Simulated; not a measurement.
# Mn3Al: how settings move the results, part 2 of 4

Aim, for Mn3Al: relax the cell with several choices of dispersion correction.

DFT PBEsol, scalar-relativistic, plane waves, PAW for the base; runs at other levels say so in their headings and inputs. Steps at another level of theory say so in their titles or inputs.

### Step 4. Relaxation, dispersion correction: D3(BJ)+ATM

input.yaml

```yaml
crystal:
  lattice:
    - [0.0, 2.858028, 2.858028]
    - [2.858028, 0.0, 2.858028]
    - [2.858028, 2.858028, 0.0]
  atoms:
    - { symbol: Mn, position: [0.75, 0.75, 0.75], spin: -1.26 }
    - { symbol: Mn, position: [0.25, 0.25, 0.25], spin: -1.26 }
    - { symbol: Mn, position: [0.0, 0.0, 0.0], spin: 2.54 }
    - { symbol: Al, position: [0.5, 0.5, 0.5] }
basis:
  ecutwfc: 420
kpoints:
  mp_grid: { grid: [12, 12, 12] }
hamiltonian:
  xc: pbesol
  dispersion: d3bjatm
scf:
  occupations: { method: gaussian, width: 0.1 }
output:
  forces: true
  stress: true
  eigenvalues: true
  populations: true
magnetization:
  spin_polarized: true
relax:
  adjacent_minimum: "off"
  f_tol: 0.01
  max_steps: 60
  cell: { stress_tol: 0.05 }
```

Run with:

```
dft run input.yaml --threads 1 --pin off --max-ram 2560MiB --backend cpu --events-out ev --progress --plain --runs-dir out
```

Log:

```text
Warning: RAYON_NUM_THREADS=1 ignored (pool sized by the plan → 1); use --threads N
Engine: dft, x86_64-unknown-linux-gnu
Pseudopotentials: kind: paw
Pseudopotential: Mn, paw, valence charge 15, recommended cutoff 420 eV (normal), Mn.paw
Pseudopotential: Al, paw, valence charge 3, recommended cutoff 420 eV (normal), Al.paw
Functional definition: PBEsol
  exchange = pbesol_x
  correlation = pbesol_c
Crystal: 4 atoms, lattice volume = 46.691 Å³
Basis set: ecut = 420 eV, 941 PW (Γ), exchange–correlation on 60×60×60 points (8 copies of the dense FFT grid, shifted against one another)
Bands: 32, of which v1, the nominal top of the filled ones, is band 24 counted from 1 (23 counted from 0)
Symmetry: 48 space group operations
Space group: Fm-3m (ITA 225), of the structure as read, at distance tolerance 3.6e-5 Å
Magnetic group: BNS 225.116 (UNI 1618), of the structure as read, at distance tolerance 3.6e-5 Å
k-points: 72 of 1728
Non-local potential: Mn, projectors of the file, l = 0: 3, l = 1: 2, l = 2: 3, l = 3: 1
Non-local potential: Al, projectors of the file, l = 0: 2, l = 1: 2, l = 2: 1
PAW form: soft (Blöchl's): semilocal exchange-correlation on the pseudo side does not see the compensation charge
PAW frozen core: Mn, regenerated for the run's functional, and the local potential with it (the file was generated under x = pbe(κ = 0.804, μ = 0.2195149727645171), c = pbe(β = 0.06672455060314922))
PAW frozen core: Al, regenerated for the run's functional, and the local potential with it (the file was generated under x = pbe(κ = 0.804, μ = 0.2195149727645171), c = pbe(β = 0.06672455060314922))
PAW one-centre angular grid: Mn, 590 points (default); XC on 64 Gauss nodes
PAW one-centre angular grid: Al, 110 points (default); XC on 64 Gauss nodes
Initial density: superposition of atomic densities (chi_scale 0.1, normalization cell)
Starting moments: Σ|m| = 5.06 μB on 3 of 4 sites
Initial wavefunctions: pseudopotential atomic-orbital guess
Functional: x = pbesol(κ = 0.804, μ = 0.12345679012345678), c = pbesol(β = 0.046)
SCF iter   1: F=—  HF=-12133.325710 eV  |F-HF|=—  |Δ(HF+E_count)|=         —  Δρ=7.09e-2 (↑6.46e-2 ↓7.09e-2)  dr2=5.69e0  dr2_m=1.74e-1  M=0.000 μB ∫|m|=4.483 μB  β_m=0.30  ethr=3.10e-3  ⟨swp⟩=4.7  Hψ=15620  notcnv=0
Mixer restart at iter 1: flushing history
preconditioner: auto → Kerker (q_TF=auto, 2.741 Å⁻¹)  [metal: Δε(μ)=0.005 eV  Ē_g=5.566 eV  σ=0.100 eV  W_gap=0.03  n_scr=14 (ndim 8)  ℏωp=26.6 eV  f_vac=0.000  D(μ)=3.46/eV (n_scr^D=50)]
spin=Collinear: Kerker preconditioning applied to the charge; magnetization (m = ρ↑ − ρ↓) channel mixes plain (no charge-response kernel on spin).
SCF iter   2: F=—  HF=-12130.668449 eV  |F-HF|=—  |Δ(HF+E_count)|=    2.66e0  Δρ=2.97e-2 (↑2.12e-2 ↓2.97e-2)  dr2=7.48e-1  dr2_m=5.78e-2  M=0.000 μB ∫|m|=4.672 μB  β_m=0.37  ethr=3.10e-3  ⟨swp⟩=3.1  Hψ=8919  notcnv=0  defer=240
SCF iter   3: F=—  HF=-12131.367047 eV  |F-HF|=—  |Δ(HF+E_count)|=   6.99e-1  Δρ=1.52e-2 (↑1.08e-2 ↓1.52e-2)  dr2=1.92e-1  dr2_m=2.74e-2  M=0.001 μB ∫|m|=4.766 μB  β_m=0.68  ethr=1.56e-3  ⟨swp⟩=2.1  Hψ=6750  notcnv=0  defer=240
SCF iter   4: F=—  HF=-12132.454789 eV  |F-HF|=—  |Δ(HF+E_count)|=         —  Δρ=1.13e-2 (↑8.83e-3 ↓1.13e-2)  dr2=1.68e-1  dr2_m=1.07e-2  M=0.002 μB ∫|m|=4.881 μB  β_m=0.68  ethr=4.01e-4  ⟨swp⟩=2.2  Hψ=8196  notcnv=0  defer=232
Mixer restart at iter 4: flushing history
SCF iter   5: F=—  HF=-12132.543515 eV  |F-HF|=—  |Δ(HF+E_count)|=   8.87e-2  Δρ=4.74e-3 (↑3.89e-3 ↓4.74e-3)  dr2=3.13e-2  dr2_m=5.70e-4  M=0.003 μB ∫|m|=4.851 μB  β_m=0.66  ethr=3.50e-4  ⟨swp⟩=2.1  Hψ=7291  notcnv=0  defer=231
SCF iter   6: F=—  HF=-12132.532322 eV  |F-HF|=—  |Δ(HF+E_count)|=   1.12e-2  Δρ=3.79e-3 (↑2.76e-3 ↓3.79e-3)  dr2=2.56e-2  dr2_m=7.96e-4  M=0.002 μB ∫|m|=4.891 μB  β_m=0.72  ethr=6.51e-5  ⟨swp⟩=2.0  Hψ=9189  notcnv=0  defer=231
SCF iter   7: F=—  HF=-12132.526471 eV  |F-HF|=—  |Δ(HF+E_count)|=   5.85e-3  Δρ=2.05e-3 (↑2.05e-3 ↓1.02e-3)  dr2=2.59e-3  dr2_m=3.01e-4  M=0.003 μB ∫|m|=4.919 μB  β_m=0.66  ethr=5.34e-5  ⟨swp⟩=2.0  Hψ=7281  notcnv=0  defer=231
SCF iter   8: F=—  HF=-12132.526605 eV  |F-HF|=—  |Δ(HF+E_count)|=   1.35e-4  Δρ=1.11e-3 (↑1.11e-3 ↓1.08e-3)  dr2=1.53e-3  dr2_m=2.49e-5  M=0.002 μB ∫|m|=4.911 μB  β_m=0.83  ethr=5.39e-6  ⟨swp⟩=2.1  Hψ=6576  notcnv=0  defer=231
SCF iter   9: F=—  HF=-12132.527799 eV  |F-HF|=—  |Δ(HF+E_count)|=   1.19e-3  Δρ=7.51e-4 (↑7.51e-4 ↓4.97e-4)  dr2=1.41e-4  dr2_m=1.29e-4  M=0.002 μB ∫|m|=4.925 μB  β_m=0.89  ethr=3.18e-6  ⟨swp⟩=2.2  Hψ=6686  notcnv=0  defer=231
SCF iter  10: F=—  HF=-12132.527802 eV  |F-HF|=—  |Δ(HF+E_count)|=   2.87e-6  Δρ=4.19e-4 (↑4.19e-4 ↓2.11e-4)  dr2=5.32e-5  dr2_m=2.77e-5  M=0.002 μB ∫|m|=4.928 μB  β_m=0.95  ethr=2.93e-7  ⟨swp⟩=2.0  Hψ=5847  notcnv=0  defer=231
SCF iter  11: F=—  HF=-12132.527790 eV  |F-HF|=—  |Δ(HF+E_count)|=   1.19e-5  Δρ=5.13e-5 (↑5.13e-5 ↓2.18e-5)  dr2=2.20e-6  dr2_m=1.03e-7  M=0.002 μB ∫|m|=4.926 μB  β_m=0.97  ethr=1.11e-7  ⟨swp⟩=2.0  Hψ=7029  notcnv=0  defer=231
SCF iter  12: F=—  HF=-12132.527790 eV  |F-HF|=—  |Δ(HF+E_count)|=   1.48e-7  Δρ=5.66e-6 (↑5.66e-6 ↓4.07e-6)  dr2=1.92e-8  dr2_m=4.99e-9  M=0.002 μB ∫|m|=4.925 μB  β_m=0.99  ethr=4.58e-9  ⟨swp⟩=2.3  Hψ=6954  notcnv=0  defer=231
SCF iter  13: F=—  HF=-12132.527790 eV  |F-HF|=—  |Δ(HF+E_count)|=   2.43e-9  Δρ=7.89e-6 (↑7.89e-6 ↓1.93e-6)  dr2=3.22e-8  dr2_m=5.86e-9  M=0.002 μB ∫|m|=4.925 μB  β_m=0.99  ethr=3.99e-11  ⟨swp⟩=2.1  Hψ=6297  notcnv=0  defer=231
SCF iter  14: F=-12132.527790 eV  HF=-12132.527790 eV  |F-HF|=2.42e-9  |Δ(HF+E_count)|=   2.16e-9  Δρ=1.16e-6 (↑1.16e-6 ↓8.82e-7)  dr2=2.22e-9  dr2_m=1.60e-11  M=0.002 μB ∫|m|=4.925 μB  ethr=3.99e-11  ⟨swp⟩=7.1  Hψ=16518  notcnv=0
SCF 1 converged in 14 iterations: F = -12132.527790 eV  dr2 = 2.22e-9
relax step   1: F+E_penalty+E_count = -12132.52778957 eV  Δ(F+E_penalty+E_count) = +0.000e0 eV  max|allowed force component| = 5.204e-18 eV/Å  Δτ_max = 0.0000 Å  P = -6.672 GPa  Ω = 46.691 Å³  (14 SCF iters, dr2 threshold 1.00e-7 eV, accepted)
[... 18 lines left out ...]
relax step   2: F+E_penalty+E_count = -12132.56066239 eV  Δ(F+E_penalty+E_count) = -3.287e-2 eV  max|allowed force component| = 2.197e-17 eV/Å  Δτ_max = 0.0000 Å  P = -3.211 GPa  Ω = 45.645 Å³  energy of the carried Pulay correction = +3.231e-4 eV  (9 SCF iters, dr2 threshold 4.00e-7 eV, accepted)
[... 15 lines left out ...]
relax step   3: F+E_penalty+E_count = -12132.56957968 eV  Δ(F+E_penalty+E_count) = -8.917e-3 eV  max|allowed force component| = 2.096e-17 eV/Å  Δτ_max = 0.0000 Å  P = +0.305 GPa  Ω = 44.715 Å³  energy of the carried Pulay correction = +6.163e-4 eV  (10 SCF iters, dr2 threshold 4.00e-7 eV, accepted)
[... 12 lines left out ...]
relax step   4: F+E_penalty+E_count = -12132.56962790 eV  Δ(F+E_penalty+E_count) = -4.822e-5 eV  max|allowed force component| = 3.065e-17 eV/Å  Δτ_max = 0.0000 Å  P = +0.002 GPa  Ω = 44.791 Å³  energy of the carried Pulay correction = +5.921e-4 eV  (8 SCF iters, dr2 threshold 2.32e-7 eV, accepted)
[... 16 lines left out ...]
relax step   5: F+E_penalty+E_count = -12132.56915047 eV  Δ(F+E_penalty+E_count) = +4.774e-4 eV  max|allowed force component| = 2.515e-17 eV/Å  Δτ_max = 0.0000 Å  P = -0.013 GPa  Ω = 44.791 Å³  stress off target by 1.32e-2 GPa  SCF on the basis re-selected at this cell (its energy is not comparable with the rows above)  (11 SCF iters)
basis re-selected at this cell: Δ(F+E_penalty+E_count) = +4.774e-4 eV, ΔP = -0.015 GPa vs the last step (what re-selecting the basis moved, of the pressure what is left beyond the Pulay correction that the steps carried, after the strain that the cell walked since its last selection, with what the two solves' SCF thresholds leave and, on support functions, any second-order correction that the steps lacked; it is no measure of the basis error at this ecutwfc). The dense FFT grid was sized anew with the basis: this SCF ran on 27×27×27 points, the steps before it on 30×30×30, so part of this shift can come from that change (see relax.cell in the input reference). This SCF's stress stands 1.32e-2 GPa from its target on what of the cell is left free (relax.cell.stress_tol is 5.00e-2 GPa) and its largest allowed force component is 2.52e-17 eV/Å (relax.f_tol is 1.00e-2 eV/Å): within both
SCF converged after 11 iterations
Magnetization: 0.0057 μB (24.0028 up, 23.9972 down)
Absolute magnetization: 4.2735 μB (∫|ρ↑−ρ↓|, with the PAW one-centre terms)
Spin contamination: 1.5541 ħ² per cell (⟨S²⟩ above its minimum at these occupations)
Per-site moments (μB) at R_I (Å): [(-0.983995123974579, 1.0069517031255322), (-0.98399512397458, 1.0069517031255326), (2.0056056245240654, 1.0069517031255324), (-0.0029177649614766984, 1.0069517031255322)]
Free energy (F): -12132.569150 eV
Harris-Foulkes:  -12132.569150 eV  (|F-HF|=0.00e0)
Internal energy: -12132.543686 eV  (E = F + TS)
E sigma→0 (E₀):  -12132.556418 eV
Entropy (-TS):   -0.025464 eV (-6.366 meV/atom)
Fermi energy:    17.426622 eV
--- Per-component energies (eV) ---
  E_band       = -561.738987
  E_kinetic    = 953.461857
  E_local      = -5729.992149  (includes V_loc(G=0)·N_el)
  E_nonlocal   = 730.295117
  E_hartree    = 2423.003697
  E_xc         = -386.164592
  E_vxc        = -475.138175  (∫ρ·V_xc dr)
  E_paw        = -4259.521511  (= ΣΔE_a)
  E_vpaw       = -886.373000  (= ΣTr[D̂ρ^β])
  E_aug_tail   = -0.000031  (compensation charges beyond the density's cutoff)
  E_ewald      = -5862.818813
  E_disp       = -1.335352  (pairwise vdW)
  E_core_change = 0.528090  (= ΣΔE_core)
  E_smearing   = -0.025464  (= −TS)
  E_closure    = -0.000000  (closes the sum)
  Σ components = -12132.569150   (vs F -12132.569150, Δ=0.00e0)
--- Forces (eV/Å), atoms counted from 1 ---
  atom   1  Mn    -0.00000000    -0.00000000    -0.00000000
  atom   2  Mn     0.00000000     0.00000000     0.00000000
  atom   3  Mn    -0.00000000    -0.00000000    -0.00000000
  atom   4  Al    -0.00000000     0.00000000    -0.00000000
  max |Σ_I F_I| component: 1.16e-17 eV/Å
--- Stress (GPa, compression-positive) ---
       -0.013160       0.000000       0.000000
        0.000000      -0.013160       0.000000
        0.000000       0.000000      -0.013160
  P = ⅓ Tr σ = -0.0132 GPa (-0.132 kbar)
--- Band table (eV; the first three rows and the last of 144) ---
  k-point 0 ↑: bands = ["-62.8120", "-60.7512", "-60.7216", "-31.6869", "-31.6869", "-31.6869", "-29.7086", "-29.7086", "-29.7086", "-29.5938", "-29.5938", "-29.5938", "7.6669", "13.4834", "13.4834", "14.4615", "14.4615", "14.4615", "14.7860", "14.7860", "14.7860", "17.4546", "17.4546", "18.3816", "18.3816", "18.3816", "18.8593", "18.8593", "23.9474", "23.9474", "23.9474", "24.4728"]
[... 3 lines left out ...]
--- Relaxed structure (4 steps of the walk, 4 accepted, 1 SCFs on fresh bases) ---
  F+E_penalty+E_count = -12132.56915047 eV   max|allowed force component| = 2.515e-17 eV/Å   (the final SCF, on the basis selected at the relaxed cell)
  cell:  # Å, volume = 44.7911 Å³
    - [5.445678868106501e-34, 2.8187337544750464, 2.8187337544750464]
    - [2.8187337544750464, 3.2801457382271976e-34, 2.8187337544750464]
    - [2.8187337544750464, 2.8187337544750464, 4.203681927138862e-34]
  atoms:
    - { symbol: Mn, position: [0.7499999999999999, 0.7499999999999999, 0.7499999999999999] }
    - { symbol: Mn, position: [0.25, 0.25, 0.25] }
    - { symbol: Mn, position: [3.4793551570457465e-34, -5.593716175348282e-34, -1.156576946641985e-34] }
    - { symbol: Al, position: [0.5, 0.5, 0.5] }
--- Löwdin populations: 4 sites ---
  site symbol       q [e]    m [muB]
     0     Mn     14.6777    -1.0844
     1     Mn     14.6777    -1.0844
     2     Mn     14.4806     2.1665
     3     Al      3.6860     0.0096
  spilling = 0.009961 (of n_electrons = 48.000000)
```

Run time: 2.7 min. Hardware: 1 thread of Intel Xeon at 2.50GHz (Skylake/Cascade Lake), shared host; peak memory 0.51 GiB.

Step by step:

```csv
step,energy from step 1 (eV/cell),largest force component (eV/Å),pressure (GPa),volume (Å³)
1,0.0000,0.0000,-6.67,46.69
2,-0.0329,0.0000,-3.21,45.64
3,-0.0418,0.0000,0.30,44.72
4,-0.0418,0.0000,0.00,44.79
5,-0.0414,0.0000,-0.01,44.79
```

Step 1 is the start. Step 5 repeats the geometry before it on a plane-wave basis chosen anew for that cell, so its energy need not be comparable with the rows above.

Lengths and angles in the start's conventional setting:

|  | before | after | change |
| --- | --- | --- | --- |
| a (Å) | 5.716 | 5.637 | -1.4 % |
| b (Å) | 5.716 | 5.637 | -1.4 % |
| c (Å) | 5.716 | 5.637 | -1.4 % |
| volume (Å³/atom) | 11.67 | 11.20 | -4.1 % |
| shortest distance (Å) | 2.475 | 2.441 | -1.4 % |
| space group (0.01 Å) | Fm-3m | Fm-3m | same |

Forces and stress were held to the start's 48 operations: a distortion of lower symmetry was not tested.

Result: -3033.1391 eV/atom at zero smearing, volume 11.20 Å³/atom and no gap on the mesh. Site moments in spheres: Mn -0.98 (×2), Mn +2.01 μB; cell moment 0.01 μB.

(Continued in part 3 of 4.)
